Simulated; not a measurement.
# WBr2: a trial structure relaxed

Where does WBr2 go from the start given, structure listed in a database for this formula (Cmce, No. 64)?

Program: an electronic-structure code. Level of theory: DFT PBE, scalar-relativistic, plane waves, PAW. These are calculated values, not measurements.

### Step 1. The system as given

Symmetry: Cmce, No. 64, orthorhombic system. The conventional cell has a = 15.460 Å, b = 11.986 Å, c = 11.983 Å, α = 90.00°, β = 90.00°, γ = 90.00°. W (site symmetry m) is surrounded by 4 W at 2.63 Å and 5 Br at 2.64 to 2.69 Å. W (site symmetry 2) is surrounded by 5 Br at 2.56 to 2.66 Å and 4 W at 2.63 Å. Br (site symmetry m) is surrounded by 2 W at 2.69 Å. Around Br (site symmetry 2) lie 1 W at 2.56 Å. Br (site symmetry 1) has 3 W at 2.64 to 2.65 Å as nearest neighbours. Br (site symmetry 1) is surrounded by 3 W at 2.64 to 2.66 Å.

Structure file:

```xyz
36
Lattice="7.7301 -5.9932 0.0000 7.7301 5.9932 0.0000 0.0000 0.0000 11.9828" Properties=species:S:1:pos:R:3 pbc="T T T"
W     7.7301   -5.1683   10.3191
W     7.7301   -0.8248    4.3278
W     7.7301    0.8248    7.6550
W     7.7301    5.1683    1.6636
W     7.7301    4.3281   11.1584
W     7.7301    1.6650    5.1670
W     7.7301   -1.6650    6.8158
W     7.7301   -4.3281    0.8244
W     9.5935    0.0000    5.9914
W    13.5968    0.0000    0.0000
W     5.8667    0.0000    5.9914
W     1.8634    0.0000    0.0000
Br    7.7301    1.8429   10.1408
Br    7.7301    4.1502    4.1494
Br    7.7301   -4.1502    7.8334
Br    7.7301   -1.8429    1.8420
Br   12.1580    0.0000    5.9914
Br   11.0323    0.0000    0.0000
Br    3.3022    0.0000    5.9914
Br    4.4279    0.0000    0.0000
Br    5.8684   -3.4794   11.1300
Br    9.5918   -2.5138    5.1386
Br    9.5918    2.5138    6.8442
Br    5.8684    3.4794    0.8528
Br    1.8582    0.8548    2.5143
Br    5.8719   -0.8548    8.5057
Br    5.8719    0.8548    3.4770
Br    1.8582   -0.8548    9.4684
Br   13.6020   -0.8548    9.4684
Br    9.5883    0.8548    3.4770
Br    9.5883   -0.8548    8.5057
Br   13.6020    0.8548    2.5143
Br    9.5918   -3.4794   11.1300
Br    5.8684   -2.5138    5.1386
Br    5.8684    2.5138    6.8442
Br    9.5918    3.4794    0.8528
```

### Step 2. Probe: one point at the start

input.yaml reads:

```yaml
crystal:
  lattice:
    - [7.7300931739, -5.9931569338, 0.0]
    - [7.7300931739, 5.9931569338, 0.0]
    - [0.0, 0.0, 11.98277197]
  atoms:
    - { symbol: W, position: [0.93118621, 0.06881379, 0.86116535] }
    - { symbol: W, position: [0.56881379, 0.43118621, 0.36116535] }
    - { symbol: W, position: [0.43118621, 0.56881379, 0.63883465] }
    - { symbol: W, position: [0.06881379, 0.93118621, 0.13883465] }
    - { symbol: W, position: [0.13890991, 0.86109009, 0.93120172] }
    - { symbol: W, position: [0.36109009, 0.63890991, 0.43120172] }
    - { symbol: W, position: [0.63890991, 0.36109009, 0.56879828] }
    - { symbol: W, position: [0.86109009, 0.13890991, 0.06879828] }
    - { symbol: W, position: [0.6205289, 0.6205289, 0.5] }
    - { symbol: W, position: [0.8794711, 0.8794711, 0.0] }
    - { symbol: W, position: [0.3794711, 0.3794711, 0.5] }
    - { symbol: W, position: [0.1205289, 0.1205289, 0.0] }
    - { symbol: Br, position: [0.34624597, 0.65375403, 0.84627902] }
    - { symbol: Br, position: [0.15375403, 0.84624597, 0.34627902] }
    - { symbol: Br, position: [0.84624597, 0.15375403, 0.65372098] }
    - { symbol: Br, position: [0.65375403, 0.34624597, 0.15372098] }
    - { symbol: Br, position: [0.7864044, 0.7864044, 0.5] }
    - { symbol: Br, position: [0.7135956, 0.7135956, 0.0] }
    - { symbol: Br, position: [0.2135956, 0.2135956, 0.5] }
    - { symbol: Br, position: [0.2864044, 0.2864044, 0.0] }
    - { symbol: Br, position: [0.66986314, 0.08930389, 0.92882975] }
    - { symbol: Br, position: [0.83013686, 0.41069611, 0.42882975] }
    - { symbol: Br, position: [0.41069611, 0.83013686, 0.57117025] }
    - { symbol: Br, position: [0.08930389, 0.66986314, 0.07117025] }
    - { symbol: Br, position: [0.04887627, 0.19150476, 0.20983008] }
    - { symbol: Br, position: [0.45112373, 0.30849524, 0.70983008] }
    - { symbol: Br, position: [0.30849524, 0.45112373, 0.29016992] }
    - { symbol: Br, position: [0.19150476, 0.04887627, 0.79016992] }
    - { symbol: Br, position: [0.95112373, 0.80849524, 0.79016992] }
    - { symbol: Br, position: [0.54887627, 0.69150476, 0.29016992] }
    - { symbol: Br, position: [0.69150476, 0.54887627, 0.70983008] }
    - { symbol: Br, position: [0.80849524, 0.95112373, 0.20983008] }
    - { symbol: Br, position: [0.91069611, 0.33013686, 0.92882975] }
    - { symbol: Br, position: [0.58930389, 0.16986314, 0.42882975] }
    - { symbol: Br, position: [0.16986314, 0.58930389, 0.57117025] }
    - { symbol: Br, position: [0.33013686, 0.91069611, 0.07117025] }
basis:
  ecutwfc: 420
kpoints:
  mp_grid: { grid: [2, 2, 2] }
hamiltonian:
  xc: pbe
scf:
  occupations: { method: gaussian, width: 0.1 }
  lower_state_search: "off"
output:
  forces: true
  stress: true
  eigenvalues: true
```

Launch:

```console
> dft run input.yaml --threads 4 --pin off --max-ram 10240MiB --backend cpu --events-out ev --progress --plain --runs-dir out
```

The program printed:

```text
Warning: RAYON_NUM_THREADS=4 ignored (pool sized by the plan → 4); use --threads N
Engine: dft, aarch64-unknown-linux-gnu
Pseudopotentials: kind: paw
Pseudopotential: W, paw, valence charge 14, recommended cutoff 420 eV (normal), W.paw
Pseudopotential: Br, paw, valence charge 7, recommended cutoff 420 eV (normal), Br.paw
Functional definition: PBE
  parameter kappa = 0.804
  parameter beta = 0.06672455060314922
  exchange = pbe_x(kappa = kappa, mu = beta*pi^2/3)
  correlation = pbe_c(beta = beta)
Crystal: 36 atoms, lattice volume = 1110.268 Å³
Basis set: ecut = 420 eV, 21753 PW (Γ), exchange–correlation on 144×144×162 points (8 copies of the dense FFT grid, shifted against one another)
Bands: 204, of which v1, the nominal top of the filled ones, is band 168 counted from 1 (167 counted from 0)
Symmetry: 8 space group operations
Space group: Cmce (ITA 64), of the structure as read, at distance tolerance 1.0e-4 Å
k-points: 6 of 8
Non-local potential: W, projectors of the file, l = 0: 3, l = 1: 2, l = 2: 2, l = 3: 1
Non-local potential: Br, projectors of the file, l = 0: 2, l = 1: 2, l = 2: 2
PAW form: soft (Blöchl's): semilocal exchange-correlation on the pseudo side does not see the compensation charge
PAW one-centre angular grid: W, 590 points (default); XC on 64 Gauss nodes
PAW one-centre angular grid: Br, 110 points (default); XC on 64 Gauss nodes
Initial density: superposition of atomic densities (neutral atoms: chi_scale 0, normalization atom), corrected by the library's trained network
Initial wavefunctions: pseudopotential atomic-orbital guess
Functional: x = pbe(κ = 0.804, μ = 0.2195149727645171), c = pbe(β = 0.06672455060314922)
SCF iter   1: F=—  HF=-191431.739467 eV  |F-HF|=—  |Δ(HF+E_count)|=         —  Δρ=5.70e-3  dr2=9.55e-1  ethr=1.77e-3  ⟨swp⟩=7.0  Hψ=5331  notcnv=0
preconditioner: auto → Resta (q_TF=auto, 2.236 Å⁻¹)  ε∞=5.0  [insulator: Δε(μ)=2.492 eV  Ē_g=8.587 eV  σ=0.100 eV  W_gap=1.00  n_scr=208 (ndim 8)  ℏωp=17.3 eV  f_vac=0.171  D(μ)=0.00/eV (n_scr^D=0)  ε∞_Penn≈5.0]
SCF iter   2: F=—  HF=-191431.635757 eV  |F-HF|=—  |Δ(HF+E_count)|=   1.04e-1  Δρ=2.89e-3  dr2=1.26e-1  ethr=2.84e-4  ⟨swp⟩=2.0  Hψ=2000  notcnv=0  defer=42
SCF iter   3: F=—  HF=-191431.648475 eV  |F-HF|=—  |Δ(HF+E_count)|=   1.27e-2  Δρ=1.22e-3  dr2=3.85e-2  ethr=3.74e-5  ⟨swp⟩=2.0  Hψ=1660  notcnv=0  defer=25
automatic band count: iteration 3 solves 194 bands in place of 204: the levels show a gap, and the empty bands left out lie too high to hold charge; the band table lists the bands solved (type scf.n_extra_bands for more)
SCF iter   4: F=—  HF=-191431.656982 eV  |F-HF|=—  |Δ(HF+E_count)|=   8.51e-3  Δρ=9.33e-4  dr2=2.84e-2  ethr=1.15e-5  ⟨swp⟩=2.0  Hψ=1660  notcnv=0  defer=25
SCF iter   5: F=—  HF=-191431.657062 eV  |F-HF|=—  |Δ(HF+E_count)|=   7.97e-5  Δρ=3.06e-4  dr2=2.57e-3  ethr=8.46e-6  ⟨swp⟩=2.0  Hψ=1622  notcnv=0  defer=25
SCF iter   6: F=—  HF=-191431.659051 eV  |F-HF|=—  |Δ(HF+E_count)|=   1.99e-3  Δρ=9.62e-5  dr2=2.17e-4  ethr=7.65e-7  ⟨swp⟩=2.3  Hψ=1758  notcnv=0  defer=25
SCF iter   7: F=—  HF=-191431.659284 eV  |F-HF|=—  |Δ(HF+E_count)|=   2.33e-4  Δρ=2.61e-5  dr2=1.50e-5  ethr=6.45e-8  ⟨swp⟩=2.0  Hψ=1685  notcnv=0  defer=25
SCF iter   8: F=—  HF=-191431.660808 eV  |F-HF|=—  |Δ(HF+E_count)|=   1.52e-3  Δρ=9.04e-6  dr2=2.05e-6  ethr=4.48e-9  ⟨swp⟩=2.0  Hψ=1770  notcnv=0  defer=103
SCF iter   9: F=—  HF=-191431.660809 eV  |F-HF|=—  |Δ(HF+E_count)|=   1.51e-6  Δρ=1.36e-5  dr2=5.66e-6  ethr=6.11e-10  ⟨swp⟩=2.0  Hψ=1847  notcnv=0  defer=103  recentre
SCF iter  10: F=—  HF=-191431.660809 eV  |F-HF|=—  |Δ(HF+E_count)|=   6.80e-7  Δρ=3.03e-6  dr2=2.53e-7  ethr=6.11e-10  ⟨swp⟩=2.2  Hψ=1638  notcnv=0  defer=103
SCF iter  11: F=-191431.660809 eV  HF=-191431.660809 eV  |F-HF|=8.00e-9  |Δ(HF+E_count)|=   1.28e-7  Δρ=5.43e-7  dr2=8.73e-9  ethr=2.98e-11  ⟨swp⟩=11.8  Hψ=4815  notcnv=0
SCF 1 converged in 11 iterations: F = -191431.660809 eV  dr2 = 8.73e-9
SCF converged after 11 iterations
Free energy (F): -191431.660809 eV
Harris-Foulkes:  -191431.660809 eV  (|F-HF|=8.00e-9)
Internal energy: -191431.660809 eV  (E = F + TS)
E sigma→0 (E₀):  -191431.660809 eV
Fermi energy:    6.331936 eV
--- Per-component energies (eV) ---
  E_band       = -4043.708340
  E_kinetic    = 8619.921776
  E_local      = -40789.779189  (includes V_loc(G=0)·N_el)
  E_nonlocal   = 1714.104026
  E_hartree    = 16770.916912
  E_xc         = -9539.484278
  E_vxc        = -5337.511820  (∫ρ·V_xc dr)
  E_paw        = -156681.115474  (= ΣΔE_a)
  E_vpaw       = -1792.279902  (= ΣTr[D̂ρ^β])
  E_aug_tail   = -0.000666  (compensation charges beyond the density's cutoff)
  E_ewald      = -11526.223916
  E_smearing   = -0.000000  (= −TS)
  E_closure    = -0.000000  (closes the sum)
  Σ components = -191431.660809   (vs F -191431.660809, Δ=0.00e0)
--- Forces (eV/Å), atoms counted from 1 ---
  atom   1  W      0.00000000     0.21266111    -0.39806411
  atom   2  W      0.00000000    -0.21266111    -0.39806411
  atom   3  W     -0.00000000     0.21266111     0.39806411
  atom   4  W     -0.00000000    -0.21266111     0.39806411
  atom   5  W      0.00000000    -0.38570634    -0.20053788
  atom   6  W      0.00000000     0.38570634    -0.20053788
  atom   7  W     -0.00000000    -0.38570634     0.20053788
  atom   8  W     -0.00000000     0.38570634     0.20053788
  atom   9  W      0.35890997     0.00000000    -0.00000000
  atom  10  W     -0.35890997    -0.00000000     0.00000000
  atom  11  W     -0.35890997    -0.00000000     0.00000000
  atom  12  W      0.35890997     0.00000000    -0.00000000
  atom  13  Br     0.00000000    -0.03531927     0.03116453
  atom  14  Br    -0.00000000     0.03531927     0.03116453
  atom  15  Br     0.00000000    -0.03531927    -0.03116453
  atom  16  Br    -0.00000000     0.03531927    -0.03116453
  atom  17  Br     0.07915308     0.00000000    -0.00000000
  atom  18  Br    -0.07915308    -0.00000000    -0.00000000
  atom  19  Br    -0.07915308    -0.00000000     0.00000000
  atom  20  Br     0.07915308     0.00000000     0.00000000
  atom  21  Br     0.01679170    -0.01870081     0.01270090
  atom  22  Br    -0.01679170     0.01870081     0.01270090
  atom  23  Br    -0.01679170    -0.01870081    -0.01270090
  atom  24  Br     0.01679170     0.01870081    -0.01270090
  atom  25  Br    -0.01122675    -0.01742951    -0.01474589
  atom  26  Br     0.01122675     0.01742951    -0.01474589
  atom  27  Br     0.01122675    -0.01742951     0.01474589
  atom  28  Br    -0.01122675     0.01742951     0.01474589
  atom  29  Br     0.01122675     0.01742951     0.01474589
  atom  30  Br    -0.01122675    -0.01742951     0.01474589
  atom  31  Br    -0.01122675     0.01742951    -0.01474589
  atom  32  Br     0.01122675    -0.01742951    -0.01474589
  atom  33  Br    -0.01679170    -0.01870081     0.01270090
  atom  34  Br     0.01679170     0.01870081     0.01270090
  atom  35  Br     0.01679170    -0.01870081    -0.01270090
  atom  36  Br    -0.01679170     0.01870081    -0.01270090
  max |Σ_I F_I| component: 6.25e-17 eV/Å
--- Stress (GPa, compression-positive) ---
        1.064841       0.000000      -0.000000
        0.000000       1.000845       0.000000
       -0.000000       0.000000       1.019927
  P = ⅓ Tr σ = 1.0285 GPa (10.285 kbar)
--- Band table (eV; the first three rows and the last of 6) ---
  k-point 0: bands = ["-68.2195", "-68.2195", "-68.1238", "-68.1238", "-68.1232", "-68.1232", "-68.1151", "-68.1151", "-68.0739", "-68.0739", "-68.0694", "-68.0694", "-33.1012", "-33.1006", "-32.8888", "-32.8885", "-32.8876", "-32.8873", "-32.8638", "-32.8638", "-32.8561", "-32.8561", "-32.8345", "-32.8345", "-32.8339", "-32.8339", "-32.4056", "-32.4056", "-32.4049", "-32.4049", "-32.3920", "-32.3920", "-32.1244", "-32.1243", "-32.1135", "-32.1135", "-32.1124", "-32.1124", "-32.0746", "-32.0740", "-32.0736", "-32.0730", "-32.0551", "-32.0539", "-32.0419", "-32.0419", "-32.0296", "-32.0292", "-11.0112", "-10.8994", "-10.6136", "-10.5904", "-10.5799", "-10.5620", "-10.5186", "-10.5133", "-10.5008", "-10.4848", "-10.4665", "-10.4558", "-10.4466", "-10.3820", "-10.3815", "-10.3703", "-9.3303", "-9.3089", "-9.3084", "-9.3084", "-8.3304", "-8.3219", "-8.3196", "-8.3156", "-1.3725", "-1.1643", "-0.6630", "-0.6197", "-0.5839", "-0.5809", "-0.5232", "-0.4334", "-0.4027", "-0.3550", "-0.2877", "-0.2853", "-0.2591", "-0.2034", "-0.0571", "0.0001", "0.0633", "0.0828", "0.1567", "0.2025", "0.3880", "0.5113", "0.5395", "0.5428", "0.5452", "0.7422", "0.7517", "0.9428", "1.0865", "1.1021", "1.1096", "1.1390", "1.1396", "1.1936", "1.2590", "1.2611", "1.5354", "1.5664", "1.6584", "1.6646", "1.7414", "1.7478", "1.7684", "1.7798", "1.7816", "1.8129", "1.8159", "1.8767", "1.9446", "2.0931", "2.1328", "2.2335", "2.2412", "2.4298", "2.4339", "2.5119", "2.5436", "2.5580", "2.6298", "2.6713", "2.8931", "3.0686", "3.0759", "3.0829", "3.1079", "3.1557", "3.3436", "3.3535", "3.4493", "3.4686", "3.5403", "3.6417", "3.7826", "3.8616", "3.9039", "3.9681", "3.9688", "3.9931", "4.0556", "4.1137", "4.2498", "4.3015", "4.5013", "4.5259", "4.5511", "4.6037", "4.7463", "4.8091", "4.8520", "4.8638", "4.9438", "5.0210", "5.0358", "5.0664", "5.0780", "5.0822", "7.6142", "7.6851", "7.7034", "7.7995", "7.8420", "7.9058", "7.9338", "7.9622", "8.0252", "8.0635", "8.0695", "8.1116", "8.1363", "8.1372", "8.2090", "8.2381", "8.3793", "8.3936", "8.3983", "8.4199", "8.4285", "8.5170", "8.5208", "8.5326", "8.5582", "8.5721"]
[... 3 lines left out ...]
```

Wall time 58 s (4 threads of Arm Neoverse N1, shared host); peak memory 4.4 GiB.

The probe gives pressure 1.0 GPa, largest force 0.45 eV/Å, gap on this mesh 2.49 eV. The gap decides the next run's mesh: 4×4×4 points and a smearing of 0.02 eV.

[end of part 1 of 3]
